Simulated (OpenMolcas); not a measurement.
# Re⁵⁺ among point charges: CASSCF and CASPT2 levels and susceptibility, part 2 of 2

Aim: the splitting of the states of Re⁵⁺ in the field of 6 point charges, its lowest levels with spin-orbit coupling and its magnetic susceptibility.

OpenMolcas 26.06; ANO-RCC-VDZP, DKH2, active space 2 electrons in 5 orbitals (5d), orbitals: per spin and parity. Surroundings: 6 point charges of -1.7 e arranged as a tetragonal octahedron (D4h), 1.95 Å from the ion, with the axial distance 2.028 Å. The steps go on from the part before.

## (6) CASPT2: IPEA 0.25, imaginary shift 0.1 (closed shells correlated: 5s 5p)

a.inp

```
>>> COPY JOB001 $Project.JobIph
&CASPT2
Multistate=10 1 2 3 4 5 6 7 8 9 10
NoMult
Frozen=14 16
IPEA=0.25
Imaginary=0.1
MaxIter=60
WThr=0.0 0.3 0.05
PrWF=0.5
NoMix
>>> COPY JOB002 $Project.JobIph
&CASPT2
Multistate=15 1 2 3 4 5 6 7 8 9 10 11 12 13 14 15
NoMult
Frozen=14 16
IPEA=0.25
Imaginary=0.1
MaxIter=60
WThr=0.0 0.3 0.05
PrWF=0.5
NoMix
```

What it wrote:

```text
Orbital specifications:
      -----------------------

      Symmetry species                           1   2
                                                ag  au
      Frozen orbitals                           14  16
      Inactive orbitals                          1   3
      Active orbitals                            5   0
      Secondary orbitals                        16  13
      Deleted orbitals                           0   0
      Number of basis functions                 36  32
Type of calculation                        SS-CASPT2
      Fock operator                              state-specific
      IPEA shift                                 0.25
      Real shift                                 0.00
      Imaginary shift                            0.10
      The input orbitals will be transformed to quasi-canonical
Reference energy:      -16685.1138837649
      E2 (Non-variational):      -0.1605084963
      Shift correction:          -0.0000488380
      E2 (Variational):          -0.1605573343
      Total energy:          -16685.2744410991
      Residual norm:              0.0000002530
      Reference weight:           0.97402
      Contributions to the CASPT2 correlation energy
      Active & Virtual Only:         -0.0025426649
      One Inactive Excited:          -0.0541934917
      Two Inactive Excited:          -0.1037723397
Reference energy:      -16685.1093861598
      E2 (Non-variational):      -0.1606459809
      Shift correction:          -0.0000492407
      E2 (Variational):          -0.1606952216
      Total energy:          -16685.2700813814
      Residual norm:              0.0000003042
      Reference weight:           0.97394
      Contributions to the CASPT2 correlation energy
      Active & Virtual Only:         -0.0025472313
      One Inactive Excited:          -0.0544021868
      Two Inactive Excited:          -0.1036965628
::    CASPT2 Root  1     Total energy: -16685.27444110
::    CASPT2 Root  2     Total energy: -16685.27008138
::    CASPT2 Root  3     Total energy: -16685.27008138
::    CASPT2 Root  4     Total energy: -16685.23166190
::    CASPT2 Root  5     Total energy: -16685.23016053
::    CASPT2 Root  6     Total energy: -16685.23016052
::    CASPT2 Root  7     Total energy: -16685.18195542
::    CASPT2 Root  8     Total energy: -16685.18706384
::    CASPT2 Root  9     Total energy: -16685.18706384
::    CASPT2 Root 10     Total energy: -16685.17279302
Orbital specifications:
      -----------------------

      Symmetry species                           1   2
                                                ag  au
      Frozen orbitals                           14  16
      Inactive orbitals                          1   3
      Active orbitals                            5   0
      Secondary orbitals                        16  13
      Deleted orbitals                           0   0
      Number of basis functions                 36  32
Type of calculation                        SS-CASPT2
      Fock operator                              state-specific
      IPEA shift                                 0.25
      Real shift                                 0.00
      Imaginary shift                            0.10
      The input orbitals will be transformed to quasi-canonical
Reference energy:      -16685.0579438136
      E2 (Non-variational):      -0.1671543238
      Shift correction:          -0.0000794031
      E2 (Variational):          -0.1672337269
      Total energy:          -16685.2251775405
      Residual norm:              0.0000000308
      Reference weight:           0.97081
      Contributions to the CASPT2 correlation energy
      Active & Virtual Only:         -0.0069688679
      One Inactive Excited:          -0.0536779551
      Two Inactive Excited:          -0.1065075008
Reference energy:      -16685.0560125861
      E2 (Non-variational):      -0.1663027556
      Shift correction:          -0.0000651789
      E2 (Variational):          -0.1663679345
      Total energy:          -16685.2223805205
      Residual norm:              0.0000004992
      Reference weight:           0.97177
      Contributions to the CASPT2 correlation energy
      Active & Virtual Only:         -0.0061669935
      One Inactive Excited:          -0.0541693203
      Two Inactive Excited:          -0.1059664418
::    CASPT2 Root  1     Total energy: -16685.22517754
::    CASPT2 Root  2     Total energy: -16685.22238052
::    CASPT2 Root  3     Total energy: -16685.21936511
::    CASPT2 Root  4     Total energy: -16685.21936510
::    CASPT2 Root  5     Total energy: -16685.21545385
::    CASPT2 Root  6     Total energy: -16685.17178320
::    CASPT2 Root  7     Total energy: -16685.16953052
::    CASPT2 Root  8     Total energy: -16685.16953052
::    CASPT2 Root  9     Total energy: -16685.16978884
::    CASPT2 Root 10     Total energy: -16685.15776505
::    CASPT2 Root 11     Total energy: -16685.15776502
::    CASPT2 Root 12     Total energy: -16685.14456381
::    CASPT2 Root 13     Total energy: -16685.12246481
::    CASPT2 Root 14     Total energy: -16685.12111704
::    CASPT2 Root 15     Total energy: -16685.03746021
```

Time for this run: 2.8 s (1 thread of Arm Neoverse V1, shared host).

SS-CASPT2: lowest energy less the reference's lowest, -0.1606 hartree; reference weights 0.968 to 0.974.

States without spin-orbit coupling:

| state | degeneracy | E (cm-1) | free-ion L (%) |
| --- | --- | --- | --- |
| 3A2 | 1 | 0 | F (94) |
| 3E | 2 | 957 | F (97) |
| 3B2 | 1 | 9389 | F (100) |
| 3E | 2 | 9718 | F (99) |
| 1B2 | 1 | 10812 | D (71) |
| 1B1 | 1 | 11426 | D (57) |
| 1E | 2 | 12088 | D (69) |
| 1A1 | 1 | 12946 | D (56) |
| 3E | 2 | 19177 | P (95) |
| 3B1 | 1 | 20298 | F (100) |
| 3A2 | 1 | 22309 | P (94) |
| 1B2 | 1 | 22531 | G (71) |
| 1A1 | 1 | 22969 | G (84) |
| 1E | 2 | 23025 | G (79) |
| 1E | 2 | 25607 | G (91) |
| 1A2 | 1 | 28505 | G (100) |
| 1B1 | 1 | 33355 | G (57) |
| 1A1 | 1 | 33651 | G (57) |
| 1A1 | 1 | 52011 | S (84) |

With spin-orbit coupling:

```csv
E (cm-1),Degeneracy,Label,2S+1,g
0,1,A1,3,
550,1,B1,3,
1270,2,E,3,0.00 0.00 1.96
1830,1,B2,3,
9190,2,E,3,0.00 0.00 0.75
9370,1,A2,3,
12280,1,A1,3,
12440,1,B2,3,
13220,2,E,3,0.00 0.00 2.22
15230,1,B1,3,
17610,1,B1,1,
18990,1,A1,1,
19190,2,E,3,0.00 0.00 0.49
19450,1,A2,3,
19950,1,A1,3,
20590,1,B1,3,
20610,1,B2,3,
20720,2,E,1,0.00 0.00 0.50
22330,1,A1,3,
25360,1,A2,3,
25530,2,E,3,0.00 0.00 1.27
25730,1,B2,1,
27150,2,E,3,0.00 0.00 0.24
30770,1,B1,3,
```

Powder χT (cm³ K/mol): 0.00 at 2 K, 0.00 at 5 K, 0.00 at 10 K, 0.00 at 20 K, 0.01 at 50 K, 0.02 at 100 K, 0.03 at 150 K, 0.04 at 200 K, 0.05 at 250 K, 0.06 at 300 K.

## (7) The methods side by side

A. CASSCF
B. SS-CASPT2, IPEA 0.25, imaginary shift 0.1 (closed shells correlated: 5s 5p)

| method | ground state | first state of that spin (cm-1) | first gap with spin-orbit (cm-1) | χT at 300 K |
| --- | --- | --- | --- | --- |
| A | 3A2 | 3E 987.1 | 543.9 | 0.05 |
| B | 3A2 | 3E 956.8 | 548.4 | 0.06 |

## (8) Results

What follows sums up all 2 parts.

```
                                            quantity                                                                        value
                                              method  SS-CASPT2, IPEA 0.25, imaginary shift 0.1 (closed shells correlated: 5s 5p)
                              spin-free ground state                                              3A2, 1-fold in its orbital part
first state of the same spin within the active space                                                               3E at 957 cm⁻¹
                                        lowest level                                                                    1-fold A1
                                          next level                                                                   548.4 cm⁻¹
                                         χT at 300 K                                                               0.06 cm³ K/mol
                           effective moment at 300 K                                                                      0.67 μB
```

Cost by method:

| method | time of its own steps | time with the reference |
| --- | --- | --- |
| A. CASSCF | 5.6 s | 5.6 s |
| B. SS-CASPT2, IPEA 0.25, imaginary shift 0.1, +5s 5p | 2.8 s | 8.4 s |

Times are of one thread on a shared host.

**Reading.** The spin-free ground state (3A2) comes to 94 % from free-ion F terms and keeps the highest spin of the shell. χT at 300 K is 0.06, against 1.00 cm³ K/mol for the spin alone, so spin-orbit coupling lowers it. The field of point charges can differ much from that of real complexes. Point charges carry no covalency, so the field is a model and not that of real ligands.
